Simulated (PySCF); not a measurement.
**C₅H₉NO₂: NMR shifts at several levels of theory**

How much do the NMR shifts of C₅H₉NO₂ (`O=[N+]([O-])C1CCCC1`) depend on the level of theory, and what does each level cost?

Computed with PySCF 2.14.0, with density-fitted response routines of our own, on a single molecule in the gas phase. Atoms count from 0, in the outputs and in this text.

**What was measured.**

From Pretsch, Buehlmann, Badertscher, Structure Determination of Organic Compounds, 4th ed. (2009), for a solution: 13C shift of C3 against TMS 87 ppm; 13C shift of C4, C7 against TMS 32.6 ppm; 13C shift of C5, C6 against TMS 24.8 ppm.

The results are compared with them further down.

## 1. The starting structure

17 atoms, charge 0, multiplicity 1; geometry from: GFN2-xTB. The atoms were then displaced at random by about 0.01 Å, so the start is not that level's minimum.

Bonds of the start (Å): O0–N1 1.18, N1–O2 1.19, N1–C3 1.45, C3–C4 1.57, C4–C5 1.53, C5–C6 1.52, C6–C7 1.54, C7–C3 1.55, C3–H8 1.09, C4–H9 1.10, C4–H10 1.07, C5–H11 1.08, C5–H12 1.10, C6–H13 1.11, C6–H14 1.10, C7–H15 1.10, C7–H16 1.09.

## 2. Relaxing the molecule at PBE0-D3(BJ)/def2-SVP

What the job is given:

```
{"job": {"xc": "PBE0", "basis": "def2-SVP", "d3": "d3bj", "grid": 1, "shake": 0.01, "kind": "geom"}, "charge": 0, "multiplicity": 1}
O      1.565420     1.131940    -1.409060
N      1.896210     0.513600    -0.456960
O      3.014890     0.152540    -0.252260
C      0.913820     0.086410     0.524710
C      0.257120    -1.225760    -0.022670
C     -1.009540    -0.748240    -0.726630
C     -1.526270     0.322100     0.216750
C     -0.258260     1.092920     0.629300
H      1.418740    -0.074860     1.481740
H     -0.000450    -1.867220     0.837950
H      0.936730    -1.766180    -0.652400
H     -0.745140    -0.310310    -1.681420
H     -1.741640    -1.553420    -0.895050
H     -2.283920     0.976670    -0.251490
H     -2.006420    -0.151640     1.086720
H     -0.355160     1.514480     1.645610
H     -0.092630     1.918810    -0.064660
```

The run is started by

```sh
OMP_NUM_THREADS=1 python probes_run.py task.json out
```

The driver reads the jobs from task.json and runs them one after another.

Output:

```text
step   0  E = -400.33035973  max force = 0.041891
step   1  E = -400.33587319  max force = 0.008100
step   2  E = -400.33595387  max force = 0.007179
step   3  E = -400.33616975  max force = 0.004682
step   4  E = -400.33619288  max force = 0.004484
step   5  E = -400.33625574  max force = 0.000812
step   6  E = -400.33626203  max force = 0.000301
optimisation converged
```

It took 83 s on 1 thread of Intel Xeon Platinum 8488C, shared host; peak memory 0.73 GiB.

The steps of the relaxation:

```
step  energy from step 0 (eV)  largest force component (eV/Å)
   0                   0.0000                          2.1541
   1                  -0.1500                          0.4165
   2                  -0.1522                          0.3692
   3                  -0.1581                          0.2408
   4                  -0.1587                          0.2306
   5                  -0.1604                          0.0418
   6                  -0.1606                          0.0155
```

Distances of close pairs at the start and the end, largest changes first:

```
  bond  before (Å)  after (Å)  change (Å)
 N1–C3       1.453      1.507      +0.054
 C3–C4       1.566      1.537      -0.029
 O0–N1       1.182      1.211      +0.028
C4–H10       1.073      1.100      +0.027
C5–H11       1.083      1.101      +0.018
 N1–O2       1.193      1.208      +0.015
 C3–C7       1.548      1.538      -0.011
 C5–C6       1.517      1.527      +0.009
```

The final coordinates are the input of the step that follows.

```
                         at the end point                value
  point group (found at 0.08 Å tolerance)                   C1
rotational constants (GHz, main isotopes)  4.057, 1.553, 1.501
                        dipole moment (D)                 3.71
```

## 3. Shielding tensors: B97-D/pcSseg-1

What the job is given:

```
{"job": {"kind": "nmr", "xc": "B97-D", "basis": "pcSseg-1", "pop": false}, "charge": 0, "multiplicity": 1}
O      1.679022     0.979383    -1.359591
N      1.988532     0.312548    -0.397394
O      3.106401    -0.066278    -0.139927
C      0.889372    -0.133007     0.531978
C      0.080135    -1.234439    -0.171436
C     -1.082558    -0.494285    -0.823803
C     -1.454557     0.541977     0.233672
C     -0.106565     1.004741     0.810911
H      1.429510    -0.496315     1.412788
H     -0.294877    -1.918312     0.607322
H      0.694290    -1.834435    -0.859016
H     -0.736009     0.005786    -1.741137
H     -1.914276    -1.161753    -1.093796
H     -2.046953     1.377095    -0.167155
H     -2.060637     0.066137     1.022491
H     -0.158707     1.223437     1.886746
H      0.240532     1.916465     0.305589
```

Method: GIAO B97-D/pcSseg-1 NMR shielding, non-relativistic, gas phase.

Output:

```text
coarse grid: 14248 points
cycle   1  E = -400.3664796410  dE =  1.234e+00  |g| = 1.270e+00  |ddm| = 3.792e+00
cycle   2  E = -399.3405687264  dE =  1.026e+00  |g| = 2.743e+00  |ddm| = 2.602e+00
cycle   3  E = -400.6537905349  dE = -1.313e+00  |g| = 2.375e-01  |ddm| = 1.905e+00
cycle   4  E = -400.6481494007  dE =  5.641e-03  |g| = 3.032e-01  |ddm| = 3.894e-01
cycle   5  E = -400.6620889965  dE = -1.394e-02  |g| = 1.607e-01  |ddm| = 2.785e-01
cycle   6  E = -400.6673074485  dE = -5.218e-03  |g| = 2.344e-02  |ddm| = 1.240e-01
cycle   7  E = -400.6674231100  dE = -1.157e-04  |g| = 4.985e-03  |ddm| = 2.451e-02
cycle   8  E = -400.6674285805  dE = -5.471e-06  |g| = 8.695e-04  |ddm| = 6.290e-03
final grid: 137800 points
cycle   9  E = -400.7467325466  dE = -1.363e-04  |g| = 1.190e-02  |ddm| = 4.186e-02
cycle  10  E = -400.7466546409  dE =  7.791e-05  |g| = 2.256e-02  |ddm| = 2.401e-02
cycle  11  E = -400.7467599697  dE = -1.053e-04  |g| = 4.644e-03  |ddm| = 1.706e-02
cycle  12  E = -400.7467629859  dE = -3.016e-06  |g| = 1.969e-03  |ddm| = 3.859e-03
cycle  13  E = -400.7467636229  dE = -6.370e-07  |g| = 8.627e-04  |ddm| = 1.753e-03
cycle  14  E = -400.7467637694  dE = -1.465e-07  |g| = 1.678e-04  |ddm| = 7.016e-04
cycle  15  E = -400.7467637749  dE = -5.546e-09  |g| = 4.558e-05  |ddm| = 1.733e-04
cycle  16  E = -400.7467637755  dE = -5.112e-10  |g| = 8.589e-06  |ddm| = 5.402e-05
converged SCF energy = -400.7467637755

GIAO shielding tensors (ppm)
atom      isotropic    diamagn.    paramagn.     s11        s22        s33       span
  0 O     -276.546     399.688    -676.234   -627.694   -381.974    180.031    807.725
  1 N     -141.718     313.611    -455.329   -234.333   -230.898     40.077    274.409
  2 O     -327.242     397.192    -724.434   -710.163   -389.251    117.687    827.850
  3 C       91.167     251.230    -160.063     64.893     74.181    134.428     69.536
  4 C      137.912     246.605    -108.694    113.325    145.563    154.848     41.523
  5 C      149.794     247.147     -97.353    127.038    159.549    162.794     35.756
  6 C      148.596     247.611     -99.016    122.689    156.939    166.159     43.470
  7 C      144.845     247.362    -102.518    120.914    147.576    166.044     45.130
  8 H       26.842      32.069      -5.227     24.037     25.774     30.715      6.678
  9 H       29.647      30.508      -0.861     25.021     28.058     35.862     10.841
 10 H       29.245      29.834      -0.589     25.424     27.470     34.841      9.417
 11 H       29.316      30.244      -0.928     26.065     26.647     35.236      9.170
 12 H       29.789      28.953       0.836     25.580     27.125     36.661     11.080
 13 H       29.392      28.893       0.499     25.346     26.951     35.878     10.532
 14 H       30.000      29.977       0.023     25.441     28.059     36.500     11.059
 15 H       29.347      29.575      -0.228     24.650     27.784     35.607     10.957
 16 H       29.094      30.059      -0.965     25.908     26.936     34.438      8.529
```

Run time: 39 s. Hardware: 1 thread of Intel Xeon Platinum 8488C, shared host; peak memory 1 GiB.

Shifts follow as δ = σ(reference) − σ, with reference shieldings (ppm) from runs at the same level and on the same kind of geometry: 1H TMS 31.41, 13C TMS 179.2, 15N NH3 260.8, 17O H2O 330.4. The references are single molecules in the gas phase, so shifts against H2O, NH3, PH3, H3PO4 or CFCl3 are not on the usual liquid scales and can be off by tens of ppm. Atoms listed in one row are averaged.

```
   atoms                        environment  σ (ppm)  δ (ppm)  measured
      C3                 sp3 CH bonded to N     91.2     88.0      87.0
  C4, C7                  sp3 CH2 in a ring    141.4     37.8      32.6
  C5, C6                  sp3 CH2 in a ring    149.2     30.0      24.8
      H8  hydrogen on an sp3 CH bonded to N    26.84     4.57         –
H10, H16   hydrogen on an sp3 CH2 in a ring    29.17     2.24         –
H11, H13   hydrogen on an sp3 CH2 in a ring    29.35     2.06         –
 H9, H15   hydrogen on an sp3 CH2 in a ring    29.50     1.91         –
H12, H14   hydrogen on an sp3 CH2 in a ring    29.89     1.52         –
      O2                 oxygen bonded to N   -327.2    657.6         –
      O0                 oxygen bonded to N   -276.5    606.9         –
      N1                     nitro nitrogen   -141.7    402.6         –
```

Sources of the measured values: solution, not stated per compound (mostly CDCl3 or CCl4); Pretsch, Buehlmann, Badertscher, Structure Determination of Organic Compounds, 4th ed. (2009), against TMS.

Ring of atoms C3, C4, C5, C6, C7: NICS(0) -4.7, NICS(1) -3.6, NICS(1)zz -5.3 ppm (means of both faces).

## 4. Shielding tensors: PBE/pcSseg-1

Settings changed since step 3:

```diff
@@ -1,2 +1,2 @@
-{"job": {"kind": "nmr", "xc": "B97-D", "basis": "pcSseg-1", "pop": false}, "charge": 0, "multiplicity": 1}
+{"job": {"kind": "nmr", "xc": "PBE", "basis": "pcSseg-1", "pop": false}, "charge": 0, "multiplicity": 1}
 O      1.679022     0.979383    -1.359591
```

With the program's defaults for keys left out, this is: GIAO PBE/pcSseg-1 NMR shielding, non-relativistic, gas phase.

Output:

```text
coarse grid: 14248 points
cycle   1  E = -400.1748587128  dE =  1.245e+00  |g| = 1.255e+00  |ddm| = 3.766e+00
cycle   2  E = -399.1343940876  dE =  1.040e+00  |g| = 2.776e+00  |ddm| = 2.582e+00
cycle   3  E = -400.4542606221  dE = -1.320e+00  |g| = 2.498e-01  |ddm| = 1.860e+00
cycle   4  E = -400.4458144819  dE =  8.446e-03  |g| = 3.395e-01  |ddm| = 4.128e-01
cycle   5  E = -400.4639220058  dE = -1.811e-02  |g| = 1.606e-01  |ddm| = 2.962e-01
cycle   6  E = -400.4690767531  dE = -5.155e-03  |g| = 2.317e-02  |ddm| = 1.246e-01
cycle   7  E = -400.4691872116  dE = -1.105e-04  |g| = 5.167e-03  |ddm| = 2.525e-02
cycle   8  E = -400.4691929585  dE = -5.747e-06  |g| = 9.541e-04  |ddm| = 6.599e-03
final grid: 137800 points
cycle   9  E = -400.5622484870  dE =  7.428e-06  |g| = 2.296e-02  |ddm| = 4.018e-02
cycle  10  E = -400.5618230206  dE =  4.255e-04  |g| = 5.259e-02  |ddm| = 5.177e-02
cycle  11  E = -400.5623464019  dE = -5.234e-04  |g| = 5.120e-03  |ddm| = 3.665e-02
cycle  12  E = -400.5623512357  dE = -4.834e-06  |g| = 1.796e-03  |ddm| = 4.082e-03
cycle  13  E = -400.5623516231  dE = -3.874e-07  |g| = 1.118e-03  |ddm| = 1.845e-03
cycle  14  E = -400.5623518787  dE = -2.556e-07  |g| = 9.585e-05  |ddm| = 8.666e-04
cycle  15  E = -400.5623518804  dE = -1.639e-09  |g| = 3.975e-05  |ddm| = 1.102e-04
cycle  16  E = -400.5623518807  dE = -3.716e-10  |g| = 6.061e-06  |ddm| = 3.792e-05
converged SCF energy = -400.5623518807

GIAO shielding tensors (ppm)
atom      isotropic    diamagn.    paramagn.     s11        s22        s33       span
  0 O     -283.146     399.393    -682.539   -638.511   -389.445    178.518    817.029
  1 N     -143.896     312.883    -456.778   -237.879   -231.457     37.648    275.528
  2 O     -336.893     397.177    -734.070   -726.209   -397.448    112.978    839.187
  3 C       90.574     250.921    -160.347     63.503     73.290    134.927     71.425
  4 C      138.250     246.134    -107.884    112.727    146.369    155.655     42.927
  5 C      150.724     246.861     -96.137    127.035    160.895    164.242     37.207
  6 C      149.568     247.379     -97.811    122.383    158.286    168.034     45.651
  7 C      145.534     246.832    -101.298    120.770    148.310    167.521     46.752
  8 H       26.610      31.992      -5.382     23.733     25.473     30.625      6.892
  9 H       29.421      30.196      -0.775     24.673     27.799     35.790     11.118
 10 H       29.026      29.589      -0.563     25.114     27.193     34.771      9.657
 11 H       29.104      29.788      -0.684     25.752     26.372     35.188      9.436
 12 H       29.580      28.814       0.766     25.238     26.860     36.643     11.406
 13 H       29.176      28.691       0.485     24.994     26.683     35.851     10.856
 14 H       29.783      29.714       0.069     25.078     27.814     36.457     11.379
 15 H       29.119      29.346      -0.226     24.306     27.510     35.542     11.236
 16 H       28.903      29.676      -0.773     25.633     26.650     34.425      8.792
```

Run time: 37 s. Hardware: 1 thread of Intel Xeon Platinum 8488C, shared host; peak memory 0.97 GiB.

In short: δ C3 89.5, C4 38.1, C5 29.9, O2 671.5, H8 4.59, H10 2.23 ppm (means over like atoms).

## 5. Nuclear shieldings: PBE0/STO-3G

Settings changed since step 4:

```diff
@@ -1,2 +1,2 @@
-{"job": {"kind": "nmr", "xc": "PBE", "basis": "pcSseg-1", "pop": false}, "charge": 0, "multiplicity": 1}
+{"job": {"kind": "nmr", "xc": "PBE0", "basis": "STO-3G", "pop": true}, "charge": 0, "multiplicity": 1}
 O      1.679022     0.979383    -1.359591
```

Level: GIAO PBE0/STO-3G NMR shielding, non-relativistic, gas phase.

Output:

```text
coarse grid: 14248 points
cycle   1  E = -395.2811759536  dE =  1.708e+00  |g| = 9.634e-01  |ddm| = 5.430e+00
cycle   2  E = -395.0620900549  dE =  2.191e-01  |g| = 1.339e+00  |ddm| = 2.729e+00
cycle   3  E = -395.5311797158  dE = -4.691e-01  |g| = 1.606e-01  |ddm| = 1.773e+00
cycle   4  E = -395.5292189651  dE =  1.961e-03  |g| = 1.787e-01  |ddm| = 4.060e-01
cycle   5  E = -395.5385489020  dE = -9.330e-03  |g| = 4.642e-02  |ddm| = 2.645e-01
cycle   6  E = -395.5392232090  dE = -6.743e-04  |g| = 3.150e-03  |ddm| = 6.342e-02
cycle   7  E = -395.5392255706  dE = -2.362e-06  |g| = 8.503e-04  |ddm| = 3.667e-03
final grid: 137800 points
cycle   8  E = -395.4979842224  dE =  2.439e-06  |g| = 8.908e-03  |ddm| = 2.114e-02
cycle   9  E = -395.4979653323  dE =  1.889e-05  |g| = 1.235e-02  |ddm| = 2.460e-02
cycle  10  E = -395.4980042318  dE = -3.890e-05  |g| = 2.305e-03  |ddm| = 1.500e-02
cycle  11  E = -395.4980058231  dE = -1.591e-06  |g| = 5.175e-04  |ddm| = 3.342e-03
cycle  12  E = -395.4980059053  dE = -8.221e-08  |g| = 2.690e-05  |ddm| = 6.599e-04
cycle  13  E = -395.4980059056  dE = -2.212e-10  |g| = 7.113e-06  |ddm| = 4.507e-05
converged SCF energy = -395.4980059056

GIAO shielding tensors (ppm)
atom      isotropic    diamagn.    paramagn.     s11        s22        s33       span
  0 O     -235.961     386.119    -622.079   -706.886   -308.319    307.323   1014.210
  1 N       93.483     317.233    -223.749     -5.421    110.566    175.305    180.725
  2 O     -261.662     383.352    -645.014   -758.512   -306.481    280.007   1038.519
  3 C      165.317     246.189     -80.873    148.380    160.420    187.150     38.769
  4 C      198.925     245.235     -46.309    174.511    206.578    215.687     41.176
  5 C      203.676     245.201     -41.525    181.695    212.085    217.248     35.553
  6 C      202.535     243.956     -41.422    178.853    210.721    218.030     39.177
  7 C      200.389     244.684     -44.295    176.107    206.257    218.801     42.694
  8 H       28.585      31.443      -2.858     24.646     25.909     35.201     10.556
  9 H       30.838      31.321      -0.483     25.930     27.677     38.907     12.978
 10 H       31.311      30.556       0.755     25.902     28.261     39.770     13.868
 11 H       30.995      31.244      -0.248     26.823     27.225     38.938     12.115
 12 H       31.318      29.654       1.664     25.968     27.390     40.597     14.629
 13 H       31.017      29.533       1.484     25.909     27.263     39.880     13.971
 14 H       31.149      30.688       0.461     26.291     27.735     39.421     13.129
 15 H       30.730      30.297       0.433     24.977     27.664     39.550     14.573
 16 H       30.808      30.977      -0.169     26.383     27.617     38.423     12.040
```

Wall time 5.8 s (1 thread of Intel Xeon Platinum 8488C, shared host); peak memory 0.45 GiB.

In short: δ C3 69.4, C4 35.0, C5 31.6, O2 603.4, H8 4.02, H9 1.82 ppm (means over like atoms).

## 6. NMR shieldings: PBE0/6-31G

Settings changed since step 5:

```diff
@@ -1,2 +1,2 @@
-{"job": {"kind": "nmr", "xc": "PBE0", "basis": "STO-3G", "pop": true}, "charge": 0, "multiplicity": 1}
+{"job": {"kind": "nmr", "xc": "PBE0", "basis": "6-31G", "pop": true}, "charge": 0, "multiplicity": 1}
 O      1.679022     0.979383    -1.359591
```

With the program's defaults for keys left out, this is: GIAO PBE0/6-31G NMR shielding, non-relativistic, gas phase.

Output:

```text
coarse grid: 14248 points
cycle   1  E = -400.2644461440  dE =  1.641e+00  |g| = 1.157e+00  |ddm| = 4.030e+00
cycle   2  E = -399.7593972217  dE =  5.050e-01  |g| = 2.024e+00  |ddm| = 3.124e+00
cycle   3  E = -400.5401978091  dE = -7.808e-01  |g| = 1.043e-01  |ddm| = 2.033e+00
cycle   4  E = -400.5412584790  dE = -1.061e-03  |g| = 8.838e-02  |ddm| = 1.962e-01
cycle   5  E = -400.5424879064  dE = -1.229e-03  |g| = 5.165e-02  |ddm| = 1.175e-01
cycle   6  E = -400.5430251966  dE = -5.373e-04  |g| = 6.193e-03  |ddm| = 5.188e-02
cycle   7  E = -400.5430334513  dE = -8.255e-06  |g| = 1.410e-03  |ddm| = 7.257e-03
final grid: 137800 points
cycle   8  E = -400.4750311928  dE = -2.069e-06  |g| = 1.317e-02  |ddm| = 2.385e-02
cycle   9  E = -400.4749711892  dE =  6.000e-05  |g| = 2.191e-02  |ddm| = 3.468e-02
cycle  10  E = -400.4750672230  dE = -9.603e-05  |g| = 2.092e-03  |ddm| = 2.204e-02
cycle  11  E = -400.4750681136  dE = -8.906e-07  |g| = 6.784e-04  |ddm| = 2.287e-03
cycle  12  E = -400.4750681979  dE = -8.433e-08  |g| = 1.946e-04  |ddm| = 7.619e-04
cycle  13  E = -400.4750682059  dE = -7.943e-09  |g| = 2.850e-05  |ddm| = 2.357e-04
cycle  14  E = -400.4750682061  dE = -1.963e-10  |g| = 9.922e-06  |ddm| = 4.961e-05
converged SCF energy = -400.4750682061

GIAO shielding tensors (ppm)
atom      isotropic    diamagn.    paramagn.     s11        s22        s33       span
  0 O     -305.712     389.813    -695.525   -687.539   -432.722    203.124    890.663
  1 N     -147.544     317.605    -465.149   -266.015   -256.645     80.029    346.044
  2 O     -355.434     385.648    -741.081   -779.551   -438.568    151.817    931.368
  3 C      111.739     240.526    -128.787     83.395     94.616    157.206     73.811
  4 C      161.174     241.465     -80.291    136.380    168.737    178.407     42.026
  5 C      172.117     242.467     -70.350    147.282    182.998    186.072     38.791
  6 C      170.947     242.069     -71.121    144.091    180.264    188.487     44.396
  7 C      167.106     241.695     -74.589    142.581    170.693    188.044     45.463
  8 H       27.908      30.128      -2.220     25.214     26.576     31.934      6.720
  9 H       30.547      29.021       1.526     25.654     28.642     37.344     11.690
 10 H       30.527      28.382       2.145     26.171     28.563     36.846     10.675
 11 H       30.093      27.568       2.525     26.481     27.098     36.700     10.220
 12 H       30.937      28.928       2.009     26.187     28.101     38.525     12.338
 13 H       30.528      28.416       2.112     25.991     27.856     37.738     11.747
 14 H       30.899      29.138       1.762     25.954     28.743     38.000     12.046
 15 H       30.412      28.783       1.629     25.258     28.656     37.322     12.063
 16 H       30.065      27.876       2.190     26.104     27.833     36.259     10.154
```

Run time: 12 s. Hardware: 1 thread of Intel Xeon Platinum 8488C, shared host; peak memory 0.64 GiB.

This run: δ C3 87.8, C4 35.4, C5 28.0, O2 673.9, H8 4.70, H10 2.32 ppm (means over like atoms).

(Continued in part 2 of 2.)
